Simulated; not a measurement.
**Molecular dynamics of Na$_{7}$Nb$_{8}$O$_{24}$, charge -1**

input.yaml

```yaml
accuracy: low
crystal:
  lattice:
    - [0.0, 8.046385, 5.738762]
    - [5.792881, 0.0, 5.738762]
    - [5.792881, 8.046385, 0.0]
  atoms:
    - { symbol: Na, position: [0.59478384, 0.45866608, 0.60603587] }
    - { symbol: Na, position: [0.36002367, 0.11312092, 0.35339431] }
    - { symbol: Na, position: [0.89407926, 0.11745752, 0.92609064] }
    - { symbol: Nb, position: [0.24155942, 0.24693517, 0.75580303] }
    - { symbol: Nb, position: [0.02544578, 0.01153853, 0.4740141] }
    - { symbol: Nb, position: [0.5243887, 0.0151012, -0.03116644] }
    - { symbol: Nb, position: [0.71773985, 0.24513851, 0.2835117] }
    - { symbol: O, position: [0.84998115, 0.60902257, 0.43187857] }
    - { symbol: O, position: [0.89512571, 0.11713399, 0.37902056] }
    - { symbol: O, position: [0.58938916, 0.86877919, 0.14555333] }
    - { symbol: O, position: [0.57113028, 0.34918929, 0.20616625] }
    - { symbol: O, position: [-0.01673658, 0.78582331, 0.03255008] }
    - { symbol: O, position: [0.49445053, 0.22605646, 1.03057026] }
    - { symbol: O, position: [0.24279365, 0.96456859, 0.25318817] }
    - { symbol: O, position: [0.23753558, 0.00216583, 0.78305854] }
    - { symbol: O, position: [0.47482933, 0.79498597, 0.49374675] }
    - { symbol: O, position: [0.01818985, 0.19947199, 0.52453159] }
    - { symbol: O, position: [0.2353485, 0.47254221, 0.26876233] }
    - { symbol: O, position: [0.29144726, 0.5048044, 0.77727079] }
    - { symbol: Na, position: [0.63764402, 0.93957266, 0.63615892] }
    - { symbol: Na, position: [0.1144643, 0.87912851, 0.14444885] }
    - { symbol: Na, position: [0.85917304, 0.59631969, 0.88638356] }
    - { symbol: Na, position: [0.29184763, 0.68668725, 0.42821029] }
    - { symbol: Nb, position: [0.71542726, 0.74842908, 0.26254836] }
    - { symbol: Nb, position: [0.5187592, 0.51946856, -0.01698093] }
    - { symbol: Nb, position: [-0.00189527, 0.50094457, 0.49702731] }
    - { symbol: Nb, position: [0.19465128, 0.77051573, 0.78275284] }
    - { symbol: O, position: [0.38652211, 0.05045805, 0.89650108] }
    - { symbol: O, position: [0.37595057, 0.6456741, 0.88513578] }
    - { symbol: O, position: [0.12999598, 0.35189589, 0.65485125] }
    - { symbol: O, position: [0.08912702, 0.83917994, 0.66132944] }
    - { symbol: O, position: [0.50928116, 0.27797416, 0.53077571] }
    - { symbol: O, position: [0.98752508, 0.71307344, 0.54057697] }
    - { symbol: O, position: [0.75951077, 0.43812626, 0.79051124] }
    - { symbol: O, position: [0.75699531, 0.50340201, 0.27932605] }
    - { symbol: O, position: [0.99444442, 0.30653363, 0.97911727] }
    - { symbol: O, position: [0.54919272, 0.71078232, 0.01247127] }
    - { symbol: O, position: [0.75840282, -0.00622078, 0.73301987] }
    - { symbol: O, position: [0.74323408, 0.97702608, 0.30534609] }
total_charge: -1
basis:
  ecutwfc: 420.0
kpoints:
  mp_grid: { grid: [1, 1, 1] }
hamiltonian:
  xc: pbe
scf:
  occupations: { method: fermi_dirac, width: 0.05 }
  lower_state_search: "off"
md:
  timestep: 1
  n_steps: 280
  ensemble: nvt_langevin
  temperature: 1920.0
  initial_velocities: maxwell_boltzmann
  seed: 868127
  friction: 0.02
```

Command:

```bash
$ dft run input.yaml --threads 2 --pin off --max-ram 5120MiB --backend cpu --events-out ev --progress --plain --runs-dir out
```

It goes on from the last frame of an earlier run, with new velocities.

Output, in part (step lines):

```
md step     0: t =     0.00 fs  T =  1870.8 K  F+E_penalty+E_count = -60465.39852812 eV  E_kin = 9.430810 eV  (13 SCF iters)
md step     1: t =     1.00 fs  T =  1879.8 K  F+E_penalty+E_count = -60465.37373409 eV  E_kin = 9.476311 eV  (10 SCF iters)
md step     2: t =     2.00 fs  T =  1867.4 K  F+E_penalty+E_count = -60465.35849452 eV  E_kin = 9.413666 eV  (10 SCF iters)
md step     3: t =     3.00 fs  T =  1816.1 K  F+E_penalty+E_count = -60465.35460093 eV  E_kin = 9.155332 eV  (10 SCF iters)
md step     4: t =     4.00 fs  T =  1733.8 K  F+E_penalty+E_count = -60465.34686577 eV  E_kin = 8.740118 eV  (10 SCF iters)
md step     5: t =     5.00 fs  T =  1742.1 K  F+E_penalty+E_count = -60465.31825602 eV  E_kin = 8.781972 eV  (8 SCF iters)
md step     6: t =     6.00 fs  T =  1772.0 K  F+E_penalty+E_count = -60465.27514048 eV  E_kin = 8.933121 eV  (8 SCF iters)
md step     7: t =     7.00 fs  T =  1981.1 K  F+E_penalty+E_count = -60465.20834974 eV  E_kin = 9.986939 eV  (8 SCF iters)
[... lines left out ...]
```

The steps, from the saved trajectory:

```
time (fs)  T (K)  potential energy less start (eV)
      0.0   1871                             0.000
      9.0   1839                             0.483
     18.0   1512                             1.977
     27.0   1672                             1.226
     36.0   2155                             0.614
     45.0   1595                             2.421
     54.0   1590                             2.820
     63.0   1851                             2.897
     72.0   1808                             3.289
     81.0   1811                             3.761
     90.0   1930                             4.212
     99.0   2088                             4.638
    108.0   1675                             6.103
    117.0   2129                             5.480
    126.0   1839                             6.839
    135.0   1574                             6.088
    144.0   1716                             4.050
    153.0   1656                             3.325
    162.0   2013                             2.154
    171.0   1957                             2.835
    180.0   2196                             1.878
    189.0   1730                             4.121
    198.0   1739                             5.078
    207.0   1995                             4.376
    216.0   2148                             2.239
    225.0   2233                             1.775
    234.0   2258                             1.642
    243.0   1917                             1.471
    252.0   1786                             1.479
    261.0   1465                             2.444
    270.0   1642                             2.132
    279.0   1707                             2.348
```

All steps were run. A run of 0.28 ps of so small a system gives no equilibrium averages. Limits of this set-up: coarse k mesh, low accuracy level, charged cell in a uniform background, uncorrected.

Mean squared displacements from the first frame to the last, about the centre of mass: Na 0.70 Å², Nb 0.08 Å², O 0.42 Å².

Last frame:

```xyz
39
Lattice="0.0000 8.0464 5.7388 5.7929 0.0000 5.7388 5.7929 8.0464 0.0000" Properties=species:S:1:pos:R:3
Na 5.579 10.444 6.083
Na 2.678 6.075 2.966
Na 6.532 13.692 6.375
Nb 5.649 8.300 2.707
Nb 2.982 4.266 0.460
Nb -0.259 4.313 3.205
Nb 3.168 8.238 5.992
O 5.627 10.265 8.927
O 3.398 10.420 5.901
O 5.805 6.246 8.714
O 3.173 6.492 6.506
O 4.591 0.369 5.079
O 7.473 12.376 4.739
O 7.529 4.510 7.575
O 3.957 8.291 2.105
O 7.102 8.261 7.028
O 4.608 4.450 1.584
O 4.178 4.704 4.209
O 7.531 8.315 4.145
Na 8.162 10.049 8.884
Na 6.182 2.211 5.614
Na 8.549 14.486 9.246
Na 5.612 6.014 6.049
Nb 5.964 8.190 8.502
Nb 2.936 4.003 6.054
Nb 5.622 4.086 3.349
Nb 8.748 8.245 5.639
O 5.729 10.509 2.953
O 8.444 10.198 5.924
O 6.094 6.504 2.740
O 9.062 6.206 5.812
O 4.647 8.250 4.962
O 7.073 12.371 10.493
O 7.788 12.188 7.650
O 4.336 8.449 7.771
O 6.748 16.833 7.161
O 4.965 4.244 7.208
O 3.855 12.558 4.064
O 7.289 8.186 10.321
```

Run time: 24 min on 2 threads of Arm Neoverse V1, on a shared host, peak memory 0.77 GiB.
